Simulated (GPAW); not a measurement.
HfB:

```
Hf B
1.0
     0.00000    2.31000    2.31000
     2.31000    0.00000    2.31000
     2.31000    2.31000    0.00000
Hf B
1 1
Cartesian
  2.3100 2.3100 2.3100
  0.0000 0.0000 0.0000
```

Base run:

| Quantity | Value |
| --- | --- |
| Program | GPAW 26.7.0 |
| Functional | r2SCAN |
| Potentials or basis | GPAW PAW data sets (gpaw-data 1.2.1) |
| Cutoff | 800 eV |
| Basis | pw |
| k mesh | 10 × 10 × 10 |
| Occupations | fermi-dirac, width 0.05 eV |
| Spin | no spin polarisation |

Its results: band gap on the k mesh none (metal or under the smearing width); pressure 31.4 GPa.

Task: The run is repeated on the same cell with these changes: hubbard terms from none to Hf d U = 3 eV. What comes out?

Result: Band gap on the k mesh none (metal or under the smearing width); pressure 42.9 GPa.

Caveats: the pressure on the cell as given is tens of GPa; the PAW data sets were made with another functional, which shifts forces and pressure a little; U without spin polarisation on a metal has little footing (some runs); the U is typed as a test and isn't derived for this compound (some runs).

Not every run made on this cell is shown here.

Wall times with 2 atoms in the input: r2SCAN single point, 65 s; r2SCAN+U single point, 66 s. They ran on one thread of Arm Neoverse V2. Each time covers all that its run computed. The hosts were shared with other jobs.
